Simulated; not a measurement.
# Ta3Ru: scans of the energy surface

This session takes Ta3Ru and sets out to disturb the structure and relax it again and break the symmetry and see whether a relaxation comes back.

Computed with an electronic-structure code (DFT r2SCAN, scalar-relativistic, plane waves, PAW, unless a step's input says otherwise).

2 further runs of the same task are left out: 2 set aside as unsound or not needed.

**1. The starting structure**

The structure is orthorhombic, space group Cmmm (No. 65). The conventional cell has a = 3.310 Å, b = 4.671 Å, c = 8.740 Å, α = 90.00°, β = 90.00°, γ = 90.00°. Ta (site symmetry mm2) is surrounded by 2 Ru at 2.64 Å and 6 Ta at 2.84 to 2.86 Å. Ta (site symmetry mmm) is surrounded by 8 Ta at 2.84 to 2.86 Å. Ru (site symmetry mmm) is surrounded by 4 Ta at 2.64 Å and 4 Ru at 2.86 Å.

Coordinates:

```cif
data_structure
_symmetry_space_group_name_H-M 'Cmmm'
_symmetry_Int_Tables_number 65
_cell_length_a 3.3096
_cell_length_b 4.6709
_cell_length_c 8.7404
_cell_angle_alpha 90.000
_cell_angle_beta 90.000
_cell_angle_gamma 90.000
_cell_volume 135.12
loop_
_atom_site_label
_atom_site_type_symbol
_atom_site_symmetry_multiplicity
_atom_site_Wyckoff_symbol
_atom_site_fract_x
_atom_site_fract_y
_atom_site_fract_z
_atom_site_occupancy
Ta1 Ta 4 l 0.00000 0.50000 0.76434 1
Ta2 Ta 2 d 0.00000 0.00000 0.50000 1
Ru1 Ru 2 a 0.00000 0.00000 0.00000 1
```

It goes back to an entry of the Materials Project, which need not be the stable form.

It is built from the cell relaxed beforehand with the same method (16.89 Å³/atom).

**2. The reference: the undisturbed cell on the scan's mesh**

input.yaml reads:

```yaml
crystal:
  lattice:
    - [3.3095970664, 0.0, 0.0]
    - [0.0, 4.6709217716, 0.0]
    - [-1.6547985332, -2.3354608858, 8.7403949546]
  atoms:
    - { symbol: Ta, position: [0.8821698135, 0.3821698135, 0.7643396271] }
    - { symbol: Ta, position: [0.3821698135, 0.8821698135, 0.7643396271] }
    - { symbol: Ta, position: [0.25, 0.25, 0.5] }
    - { symbol: Ta, position: [0.75, 0.75, 0.5] }
    - { symbol: Ta, position: [0.6178301865, 0.1178301865, 0.2356603729] }
    - { symbol: Ta, position: [0.1178301865, 0.6178301865, 0.2356603729] }
    - { symbol: Ru, position: [0.5, 0.5, 0.0] }
    - { symbol: Ru, position: [0.0, 0.0, 0.0] }
basis:
  ecutwfc: 500
kpoints:
  mp_grid: { grid: [10, 10, 10] }
hamiltonian:
  xc: r2scan
scf:
  occupations: { method: gaussian, width: 0.15 }
output:
  forces: true
  stress: true
  eigenvalues: true
  write_density: true
  write_potential: true
  elf: true
  volumetric_format: npy
```

The run is started by

```console
dft run input.yaml --threads 2 --pin off --max-ram 5120MiB --backend cpu --events-out ev --progress --plain --runs-dir out
```

The program printed (excerpt; [...] marks lines left out):

```text
Warning: RAYON_NUM_THREADS=2 ignored (pool sized by the plan → 2); use --threads N
[...]
Pseudopotentials: kind: paw
Pseudopotential: Ta, paw, valence charge 13, recommended cutoff 500 eV (meta_gga), Ta.paw
Pseudopotential: Ru, paw, valence charge 16, recommended cutoff 500 eV (meta_gga), Ru.paw
Functional definition: r2SCAN
[...]
Crystal: 8 atoms, lattice volume = 135.117 Å³
Basis set: ecut = 500 eV, 3425 PW (Γ), exchange–correlation on 100×144×288 points (64 copies of the dense FFT grid, shifted against one another)
Bands: 66, of which v1, the nominal top of the filled ones, is band 55 counted from 1 (54 counted from 0)
Symmetry: 16 space group operations
Space group: Cmmm (ITA 65), of the structure as read, at distance tolerance 5.1e-5 Å
k-points: 171 of 1000
[...]
SCF iter   1: F=—  HF=-71448.337898 eV  |F-HF|=—  |Δ(HF+E_count)|=         —  Δρ=2.40e-2  dr2=3.22e0  dr2_τ=2.29e-1  ethr=1.77e-3  ⟨swp⟩=4.5  Hψ=36999  notcnv=0
[...]
SCF iter   9: F=-71448.342673 eV  HF=-71448.342673 eV  |F-HF|=1.44e-9  |Δ(HF+E_count)|=   3.48e-8  Δρ=1.98e-6  dr2=5.14e-9  dr2_τ=9.52e-10  ethr=5.52e-11  ⟨swp⟩=6.0  Hψ=71040  notcnv=0
[...]
SCF converged after 9 iterations
Free energy (F): -71448.342673 eV
[...]
E sigma→0 (E₀):  -71448.301277 eV
Entropy (-TS):   -0.082793 eV (-10.349 meV/atom)
Fermi energy:    19.693874 eV
[...]
--- Forces (eV/Å), atoms counted from 1 ---
  atom   1  Ta     0.00000000     0.00000000     0.01183100
  atom   2  Ta     0.00000000     0.00000000     0.01183100
  atom   3  Ta     0.00000000     0.00000000    -0.00000000
  atom   4  Ta    -0.00000000    -0.00000000     0.00000000
  atom   5  Ta     0.00000000     0.00000000    -0.01183100
  atom   6  Ta     0.00000000     0.00000000    -0.01183100
  atom   7  Ru    -0.00000000    -0.00000000    -0.00000000
  atom   8  Ru    -0.00000000     0.00000000    -0.00000000
[...]
--- Stress (GPa, compression-positive) ---
       -0.009126       0.000000       0.000000
       -0.000000      -0.078656       0.000000
        0.000000       0.000000       0.054590
  P = ⅓ Tr σ = -0.0111 GPa (-0.111 kbar)
--- Band table (eV; the first three rows and the last of 171) ---
[...]
```

Run time: 2.5 min. Hardware: 2 threads of Arm Neoverse V1, shared host; peak memory 1.5 GiB.

Density in a lattice plane of the grid's cell (edges 3.31 and 4.67 Å, at 0.000 of the third edge), which holds Ru.

Ten even steps from '0' (0.21 e/Å³) to '9' (10.04 e/Å³):
```
987420000000002478
664210000000001246
321100000000000112
000000000000000000
000000000000000000
000000000000000000
000000112321100000
000001246664210000
000002478987420000
000002589998520000
000002478987420000
000001246664210000
000000112321100000
000000000000000000
000000000000000000
000000000000000000
321100000000000112
664210000000001246
987420000000002478
998520000000002589
```
Columns run along the first of these edges and rows up along the second, over one cell in 18 and 20 even steps from the bottom left corner. Atoms in the plane (fractional): Ru at (0.50, 0.50), Ru at (0.00, 0.00).

ELF in the same plane.

Values, 12 rows by 8 columns:
```
0.64 0.65 0.31 0.23 0.36 0.23 0.31 0.65
0.55 0.38 0.20 0.29 0.33 0.29 0.20 0.38
0.21 0.24 0.30 0.24 0.21 0.24 0.30 0.24
0.33 0.29 0.20 0.38 0.54 0.38 0.20 0.30
0.37 0.23 0.31 0.65 0.65 0.64 0.31 0.23
0.37 0.22 0.42 0.60 0.20 0.60 0.42 0.22
0.37 0.23 0.31 0.64 0.65 0.65 0.31 0.23
0.33 0.30 0.20 0.38 0.54 0.38 0.20 0.29
0.21 0.24 0.30 0.24 0.21 0.24 0.30 0.24
0.55 0.38 0.20 0.29 0.33 0.29 0.20 0.38
0.64 0.65 0.31 0.23 0.36 0.23 0.31 0.65
0.14 0.62 0.43 0.22 0.35 0.22 0.43 0.62
```
Columns run along the first of these edges and rows up along the second, over one cell in 8 and 12 even steps from the bottom left corner. Atoms in the plane (fractional): Ru at (0.50, 0.50), Ru at (0.00, 0.00).

Both are smooth fields of the valence electrons: close to the nuclei they are not physical.

Outside the cores ELF peaks at 0.59 between the atoms, 1.8 Å from Ta.

The cell is repeated 2 times, 8 atoms in all. The reference gives a free energy of -71448.3427 eV, pressure -0.01 GPa, largest force 0.012 eV/Å and gap on the mesh none (metal).

**3. Breaking the symmetry**

All atoms moved at random, sigma 0.1 Å a component, cell strained at random, sigma 0.03. Displacements in the unstrained cell, with the mean shift removed:

```csv
atom,ux (Å),uy (Å),uz (Å)
Ta1,-0.069,-0.036,-0.109
Ta2,-0.034,-0.086,0.086
Ta3,0.148,0.096,-0.057
Ta4,-0.075,-0.084,-0.020
Ta5,0.001,0.145,0.022
Ta6,-0.159,-0.005,-0.038
Ru7,-0.009,-0.045,0.006
Ru8,0.196,0.017,0.111
```

Strain (xx, yy, zz, yz, xz, xy; engineering shear): (-0.0543, -0.0009, 0.0638, -0.0224, -0.0645, 0.0405).

**4. Single point of the disturbed structure**

input.yaml reads:

```yaml
crystal:
  lattice:
    - [3.1299933976, 0.0669937201, -0.1067933366]
    - [0.094550007, 4.6668711506, -0.0523287552]
    - [-1.8943048084, -2.4648518633, 9.3773140437]
  atoms:
    - { symbol: Ta, position: [0.8550310204, 0.3682473133, 0.7518941101] }
    - { symbol: Ta, position: [0.3767426898, 0.8685476959, 0.774129514] }
    - { symbol: Ta, position: [0.2915511023, 0.2673051206, 0.4935221941] }
    - { symbol: Ta, position: [0.726325358, 0.730769652, 0.4976932577] }
    - { symbol: Ta, position: [0.6195087072, 0.1500386814, 0.2382016823] }
    - { symbol: Ta, position: [0.0674871805, 0.6145519711, 0.231265895] }
    - { symbol: Ru, position: [0.4976627571, 0.4906587072, 0.0006381661] }
    - { symbol: Ru, position: [0.0656911846, 0.0098808585, 0.0126551808] }
basis:
  ecutwfc: 500
kpoints:
  mp_grid: { grid: [10, 10, 10] }
hamiltonian:
  xc: r2scan
scf:
  occupations: { method: gaussian, width: 0.15 }
output:
  forces: true
  stress: true
  eigenvalues: true
```

The run is started by

```console
dft run input.yaml --threads 2 --pin off --max-ram 5120MiB --backend cpu --events-out ev --progress --plain --runs-dir out
```

The program printed:

```text
Warning: RAYON_NUM_THREADS=2 ignored (pool sized by the plan → 2); use --threads N
Engine: dft, aarch64-unknown-linux-gnu
[... 4 set-up lines as earlier in the session ...]
  parameter k0 = 0.174
  parameter k1 = 0.065
  parameter a1 = 4.9479
  exchange = r2scan_x(k0 = k0, k1 = k1, a1 = a1)
  correlation = r2scan_c
Crystal: 8 atoms, lattice volume = 135.601 Å³
Basis set: ecut = 500 eV, 3449 PW (Γ), exchange–correlation on 96×144×300 points (64 copies of the dense FFT grid, shifted against one another)
Bands: 66, of which v1, the nominal top of the filled ones, is band 55 counted from 1 (54 counted from 0)
Symmetry: 1 space group operations
Space group: P1 (ITA 1), of the structure as read, at distance tolerance 5.1e-5 Å
k-points: 504 of 1000 (time reversal used)
Non-local potential: Ta, projectors of the file, l = 0: 3, l = 1: 2, l = 2: 2, l = 3: 1
Non-local potential: Ru, projectors of the file, l = 0: 3, l = 1: 2, l = 2: 2, l = 3: 1
PAW form: soft (Blöchl's): semilocal exchange-correlation on the pseudo side does not see the compensation charge
PAW frozen core: Ta, regenerated for the run's functional (the file was generated under x = pbe(κ = 0.804, μ = 0.2195149727645171), c = pbe(β = 0.06672455060314922))
PAW frozen core: Ru, regenerated for the run's functional (the file was generated under x = pbe(κ = 0.804, μ = 0.2195149727645171), c = pbe(β = 0.06672455060314922))
PAW one-centre angular grid: Ta, 590 points (default); XC on 160 Gauss nodes
PAW one-centre angular grid: Ru, 590 points (default); XC on 160 Gauss nodes
Initial density: superposition of atomic densities (neutral atoms: chi_scale 0, normalization atom), corrected by the library's trained network
Initial wavefunctions: pseudopotential atomic-orbital guess
Functional: x = r2scan, c = r2scan; τ floored in thin density (d = 2e-4 eV/Å³)
SCF iter   1: F=—  HF=-71446.721358 eV  |F-HF|=—  |Δ(HF+E_count)|=         —  Δρ=1.84e-2  dr2=1.88e0  dr2_τ=2.01e-1  ethr=1.77e-3  ⟨swp⟩=4.4  Hψ=109826  notcnv=0
preconditioner: auto → Kerker (q_TF=auto, 2.635 Å⁻¹)  [metal: Δε(μ)=0.001 eV  Ē_g=4.643 eV  σ=0.150 eV  W_gap=0.00  n_scr=40 (ndim 8)  ℏωp=21.6 eV  f_vac=0.000  D(μ)=6.57/eV (n_scr^D=62)]
SCF iter   2: F=—  HF=-71446.828158 eV  |F-HF|=—  |Δ(HF+E_count)|=   1.07e-1  Δρ=1.63e-2  dr2=9.61e-1  dr2_τ=1.01e-1  ethr=1.71e-3  ⟨swp⟩=2.1  Hψ=41243  notcnv=0  defer=1021
SCF iter   3: F=—  HF=-71446.787892 eV  |F-HF|=—  |Δ(HF+E_count)|=   4.03e-2  Δρ=4.59e-3  dr2=4.12e-2  dr2_τ=2.32e-3  ethr=8.73e-4  ⟨swp⟩=1.3  Hψ=31971  notcnv=0  defer=1021
SCF iter   4: F=—  HF=-71446.789916 eV  |F-HF|=—  |Δ(HF+E_count)|=   2.02e-3  Δρ=1.21e-3  dr2=3.73e-3  dr2_τ=3.02e-4  ethr=3.74e-5  ⟨swp⟩=2.2  Hψ=40237  notcnv=0  defer=1021
```

Run time: 3.6 min. Hardware: 2 threads of Arm Neoverse V1, shared host.

Time ran out before the run ended; nothing from it is used below.

**5. The reference: the undisturbed cell on the scan's mesh**

input.yaml reads:

```yaml
crystal:
  lattice:
    - [1.6547985332, -2.3354608858, 0.0]
    - [1.6547985332, 2.3354608858, 0.0]
    - [0.0, 0.0, 8.7403949546]
  atoms:
    - { symbol: Ta, position: [0.5, 0.5, 0.7643396271] }
    - { symbol: Ta, position: [0.0, 0.0, 0.5] }
    - { symbol: Ta, position: [0.5, 0.5, 0.2356603729] }
    - { symbol: Ru, position: [0.0, 0.0, 0.0] }
basis:
  ecutwfc: 500
kpoints:
  mp_grid: { grid: [12, 12, 4] }
hamiltonian:
  xc: r2scan
scf:
  occupations: { method: gaussian, width: 0.15 }
output:
  forces: true
  stress: true
  eigenvalues: true
  write_density: true
  write_potential: true
  elf: true
  volumetric_format: npy
```

The run is started by

```console
dft run input.yaml --threads 2 --pin off --max-ram 5120MiB --backend cpu --events-out ev --progress --plain --runs-dir out
```

The program printed:

```text
Warning: RAYON_NUM_THREADS=2 ignored (pool sized by the plan → 2); use --threads N
[... 10 set-up lines as earlier in the session ...]
Crystal: 4 atoms, lattice volume = 67.558 Å³
Basis set: ecut = 500 eV, 1705 PW (Γ), exchange–correlation on 96×96×256 points (64 copies of the dense FFT grid, shifted against one another)
Bands: 33, of which v1, the nominal top of the filled ones, is band 28 counted from 1 (27 counted from 0)
Symmetry: 8 space group operations
Space group: Cmmm (ITA 65), of the structure as read, at distance tolerance 4.1e-5 Å
k-points: 129 of 576
[... 10 set-up lines as earlier in the session ...]
SCF iter   1: F=—  HF=-35724.169084 eV  |F-HF|=—  |Δ(HF+E_count)|=         —  Δρ=2.49e-2  dr2=1.76e0  dr2_τ=1.18e-1  ethr=1.77e-3  ⟨swp⟩=4.8  Hψ=15000  notcnv=0
preconditioner: auto → Kerker (q_TF=auto, 2.636 Å⁻¹)  [metal: Δε(μ)=0.003 eV  Ē_g=4.766 eV  σ=0.150 eV  W_gap=0.01  n_scr=18 (ndim 8)  ℏωp=21.7 eV  f_vac=0.000  D(μ)=3.41/eV (n_scr^D=34)]
SCF iter   2: F=—  HF=-35724.219207 eV  |F-HF|=—  |Δ(HF+E_count)|=   5.01e-2  Δρ=2.56e-2  dr2=1.11e0  dr2_τ=1.19e-1  ethr=1.77e-3  ⟨swp⟩=2.0  Hψ=5885  notcnv=0  defer=60
SCF iter   3: F=—  HF=-35724.167517 eV  |F-HF|=—  |Δ(HF+E_count)|=   5.17e-2  Δρ=5.10e-3  dr2=1.74e-2  dr2_τ=1.15e-3  ethr=1.77e-3  ⟨swp⟩=1.9  Hψ=4522  notcnv=0  defer=60
SCF iter   4: F=—  HF=-35724.167524 eV  |F-HF|=—  |Δ(HF+E_count)|=   6.72e-6  Δρ=1.20e-3  dr2=5.52e-3  dr2_τ=2.69e-4  ethr=3.16e-5  ⟨swp⟩=2.1  Hψ=7146  notcnv=0  defer=51
SCF iter   5: F=—  HF=-35724.167228 eV  |F-HF|=—  |Δ(HF+E_count)|=   2.96e-4  Δρ=9.88e-4  dr2=2.38e-3  dr2_τ=5.83e-5  ethr=1.00e-5  ⟨swp⟩=1.8  Hψ=4905  notcnv=0  defer=51
SCF iter   6: F=—  HF=-35724.167175 eV  |F-HF|=—  |Δ(HF+E_count)|=   5.26e-5  Δρ=2.56e-4  dr2=6.97e-5  dr2_τ=8.02e-6  ethr=4.33e-6  ⟨swp⟩=1.0  Hψ=4203  notcnv=0  defer=51
SCF iter   7: F=—  HF=-35724.167174 eV  |F-HF|=—  |Δ(HF+E_count)|=   1.61e-6  Δρ=6.27e-5  dr2=3.18e-6  dr2_τ=1.27e-7  ethr=1.27e-7  ⟨swp⟩=2.0  Hψ=5482  notcnv=0  defer=9
SCF iter   8: F=—  HF=-35724.167174 eV  |F-HF|=—  |Δ(HF+E_count)|=   7.64e-8  Δρ=1.11e-5  dr2=1.47e-7  dr2_τ=8.72e-9  ethr=5.78e-9  ⟨swp⟩=2.0  Hψ=7041  notcnv=0  defer=9
SCF iter   9: F=-35724.167174 eV  HF=-35724.167174 eV  |F-HF|=3.31e-9  |Δ(HF+E_count)|=   1.64e-8  Δρ=2.35e-6  dr2=6.43e-9  dr2_τ=3.76e-10  ethr=1.82e-10  ⟨swp⟩=10.6  Hψ=26834  notcnv=0
SCF 1 converged in 9 iterations: F = -35724.167174 eV  dr2 = 6.43e-9
SCF converged after 9 iterations
Free energy (F): -35724.167174 eV
Harris-Foulkes:  -35724.167174 eV  (|F-HF|=3.31e-9)
Internal energy: -35724.121478 eV  (E = F + TS)
E sigma→0 (E₀):  -35724.144326 eV
Entropy (-TS):   -0.045696 eV (-11.424 meV/atom)
Fermi energy:    19.688650 eV
--- Per-component energies (eV) ---
  E_band       = -440.775272
  E_kinetic    = 1615.563595
  E_local      = -3303.107316  (includes V_loc(G=0)·N_el)
  E_nonlocal   = 388.222378
  E_hartree    = 1164.967198
  E_xc         = -797.753291
  E_vxc        = -933.478330  (∫ρ·V_xc dr)
  E_paw        = -28748.290182  (= ΣΔE_a)
  E_vpaw       = -590.405261  (= ΣTr[D̂ρ^β])
  E_aug_tail   = 0.000343  (compensation charges beyond the density's cutoff)
  E_vtau       = 52.493754  (kinetic-family band-sum trace: ∫τ·v_τ [+ j·A + Jᵃ·Aᵃ] dr)
  E_ewald      = -6041.144408
  E_core_change = -2.579796  (= ΣΔE_core)
  E_smearing   = -0.045696  (= −TS)
  E_closure    = 0.000000  (closes the sum)
  Σ components = -35724.167174   (vs F -35724.167174, Δ=0.00e0)
--- Forces (eV/Å), atoms counted from 1 ---
  atom   1  Ta     0.00000000     0.00000000    -0.00229356
  atom   2  Ta     0.00000000     0.00000000     0.00000000
  atom   3  Ta     0.00000000     0.00000000     0.00229356
  atom   4  Ru    -0.00000000     0.00000000     0.00000000
  max |Σ_I F_I| component: 1.97e-31 eV/Å
--- Stress (GPa, compression-positive) ---
        0.198503       0.000000       0.000000
        0.000000      -0.070470       0.000000
        0.000000       0.000000       0.140696
  P = ⅓ Tr σ = 0.0896 GPa (0.896 kbar)
--- Band table (eV; the first three rows and the last of 129) ---
  k-point 0: bands = ["-55.2411", "-49.6120", "-49.6077", "-49.2324", "-24.5600", "-24.3539", "-24.1479", "-15.8533", "-15.5944", "-15.1737", "-15.1332", "-14.9470", "-14.9464", "-14.8878", "-14.6996", "-14.5884", "11.1750", "13.4949", "13.9783", "14.3605", "16.1244", "17.3896", "18.2471", "18.3963", "18.6874", "18.7836", "19.2045", "19.6652", "20.1211", "20.7925", "21.7055", "21.9386", "22.6184"]
  k-point 1: bands = ["-55.2411", "-49.6130", "-49.6067", "-49.2324", "-24.5600", "-24.3539", "-24.1479", "-15.8704", "-15.5692", "-15.1792", "-15.1270", "-14.9469", "-14.9465", "-14.8960", "-14.7002", "-14.5884", "11.3729", "12.7776", "14.2984", "14.5559", "16.1330", "17.4273", "18.1803", "18.2736", "18.8651", "18.9996", "19.2049", "19.9717", "20.0097", "20.6754", "21.1287", "21.4935", "23.0053"]
  k-point 2: bands = ["-55.2411", "-49.6137", "-49.6059", "-49.2324", "-24.5600", "-24.3540", "-24.1479", "-15.8853", "-15.5460", "-15.1837", "-15.1219", "-14.9469", "-14.9465", "-14.9045", "-14.7009", "-14.5884", "11.8810", "12.0038", "14.3491", "14.7567", "16.1419", "17.4673", "18.0620", "18.2699", "19.1397", "19.2052", "19.2674", "19.8450", "20.1368", "20.7468", "20.8012", "20.9027", "23.1640"]
  k-point 128: bands = ["-55.1833", "-49.5016", "-49.4973", "-49.1260", "-24.5493", "-24.5228", "-24.4849", "-16.0313", "-15.9775", "-15.6275", "-15.5724", "-15.5686", "-15.5473", "-15.3690", "-15.1121", "-14.8406", "14.5896", "14.8527", "14.9113", "15.4392", "15.8954", "15.9031", "16.0699", "18.4194", "19.0061", "19.0492", "20.4338", "20.8363", "22.5106", "22.7797", "22.8129", "23.4480", "24.2302"]
```

Wall time 20 s (2 threads of Arm Neoverse V1, shared host); peak memory 0.68 GiB.

The maps below are laid out on this run's own conventional cell (a, b, c = 3.310, 4.671, 8.740 Å).

Density in a lattice plane of the grid's cell (edges 3.31 and 8.74 Å, at 0.000 of the third edge), which holds Ta and Ru.

Values in e/Å³, 12 rows by 6 columns:
```
 2.74  1.20  0.36  0.26  0.36  1.20
 0.30  0.35  1.65  3.39  1.65  0.35
 0.23  0.36  3.62  3.56  3.62  0.36
 0.27  0.29  0.65  1.37  0.65  0.29
 2.28  1.03  0.30  0.25  0.30  1.03
 3.04  3.78  0.37  0.23  0.37  3.78
 2.28  1.03  0.30  0.25  0.30  1.03
 0.27  0.29  0.65  1.37  0.65  0.29
 0.23  0.36  3.62  3.56  3.62  0.36
 0.30  0.35  1.65  3.39  1.65  0.35
 2.74  1.20  0.36  0.26  0.36  1.20
10.04  5.47  0.44  0.22  0.44  5.47
```
Columns run along the first of these edges and rows up along the second, over one cell in 6 and 12 even steps from the bottom left corner. Atoms in the plane (fractional): Ta at (0.50, 0.76), Ta at (0.00, 0.50), Ta at (0.50, 0.24), Ru at (0.00, 0.00).

ELF in the same plane.

Ten even steps from '0' (0.00) to '9' (0.72):
```
8973444379
5544222445
4434787434
6328858823
6339616933
7526999625
4443333344
6534555435
8972474279
0593252395
8972474279
6534555435
4443333344
7526999625
6339616933
6328858823
4434787434
5544222445
8973444379
1783353387
```
Columns run along the first of these edges and rows up along the second, over one cell in 10 and 20 even steps from the bottom left corner. Atoms in the plane (fractional): Ta at (0.50, 0.76), Ta at (0.00, 0.50), Ta at (0.50, 0.24), Ru at (0.00, 0.00).

Both are smooth fields of the valence electrons: close to the nuclei they are not physical.

Outside the cores ELF peaks at 0.59 between the atoms, 1.8 Å from Ta.

Reference values: F = -35724.1672 eV; pressure 0.09 GPa; largest force 0.002 eV/Å; gap on the mesh none (metal).

**6. The disturbance**

Atom 1 moved 0.45 Å. Displacements in the unstrained cell, with the mean shift removed:

```csv
atom,ux (Å),uy (Å),uz (Å)
Ta1,0.156,-0.043,0.296
Ta2,-0.052,0.014,-0.099
Ta3,-0.052,0.014,-0.099
Ru4,-0.052,0.014,-0.099
```

**7. The disturbed cell, one point**

input.yaml reads:

```yaml
crystal:
  lattice:
    - [1.6547985332, -2.3354608858, 0.0]
    - [1.6547985332, 2.3354608858, 0.0]
    - [0.0, 0.0, 8.7403949546]
  atoms:
    - { symbol: Ta, position: [0.556370212, 0.5381084601, 0.798210799] }
    - { symbol: Ta, position: [-0.0187900707, -0.01270282, 0.4887096094] }
    - { symbol: Ta, position: [0.4812099293, 0.48729718, 0.2243699823] }
    - { symbol: Ru, position: [-0.0187900707, -0.01270282, -0.0112903906] }
basis:
  ecutwfc: 500
kpoints:
  mp_grid: { grid: [12, 12, 4] }
hamiltonian:
  xc: r2scan
scf:
  occupations: { method: gaussian, width: 0.15 }
output:
  forces: true
  stress: true
  eigenvalues: true
```

The run is started by

```console
dft run input.yaml --threads 2 --pin off --max-ram 5120MiB --backend cpu --events-out ev --progress --plain --runs-dir out
```

The program printed (excerpt; [...] marks lines left out):

```text
Warning: RAYON_NUM_THREADS=2 ignored (pool sized by the plan → 2); use --threads N
[...]
[... 4 set-up lines as earlier in the session ...]
[...]
Crystal: 4 atoms, lattice volume = 67.558 Å³
Basis set: ecut = 500 eV, 1705 PW (Γ), exchange–correlation on 96×96×256 points (64 copies of the dense FFT grid, shifted against one another)
Bands: 33, of which v1, the nominal top of the filled ones, is band 28 counted from 1 (27 counted from 0)
[... 1 set-up line as earlier in the session ...]
Space group: P1 (ITA 1), of the structure as read, at distance tolerance 4.1e-5 Å
k-points: 292 of 576 (time reversal used)
[...]
SCF iter   1: F=—  HF=-35722.885996 eV  |F-HF|=—  |Δ(HF+E_count)|=         —  Δρ=1.47e-2  dr2=5.18e-1  dr2_τ=9.21e-2  ethr=1.77e-3  ⟨swp⟩=4.8  Hψ=34707  notcnv=0
[...]
SCF iter   9: F=-35722.932735 eV  HF=-35722.932735 eV  |F-HF|=3.66e-9  |Δ(HF+E_count)|=  7.28e-11  Δρ=2.83e-6  dr2=7.00e-9  dr2_τ=4.34e-10  ethr=1.82e-10  ⟨swp⟩=4.1  Hψ=30640  notcnv=0
[...]
SCF converged after 9 iterations
Free energy (F): -35722.932735 eV
[...]
E sigma→0 (E₀):  -35722.909866 eV
Entropy (-TS):   -0.045738 eV (-11.434 meV/atom)
Fermi energy:    19.843076 eV
[...]
--- Forces (eV/Å), atoms counted from 1 ---
  atom   1  Ta    -2.44411604     0.16459488    -5.82512598
  atom   2  Ta     0.46062159    -0.04261551     0.92232282
  atom   3  Ta    -0.21096222     0.03135538     0.99226883
  atom   4  Ru     2.19444878    -0.15333662     3.91050697
[...]
--- Stress (GPa, compression-positive) ---
       20.677102       0.446654       5.810931
        0.446654       4.484002      -0.131156
        5.810931      -0.131156      15.005402
  P = ⅓ Tr σ = 13.3888 GPa (133.888 kbar)
--- Band table (eV; the first three rows and the last of 292) ---
[...]
```

Run time: 62 s. Hardware: 2 threads of Arm Neoverse V1, shared host; peak memory 0.89 GiB.

[end of part 1 of 2]
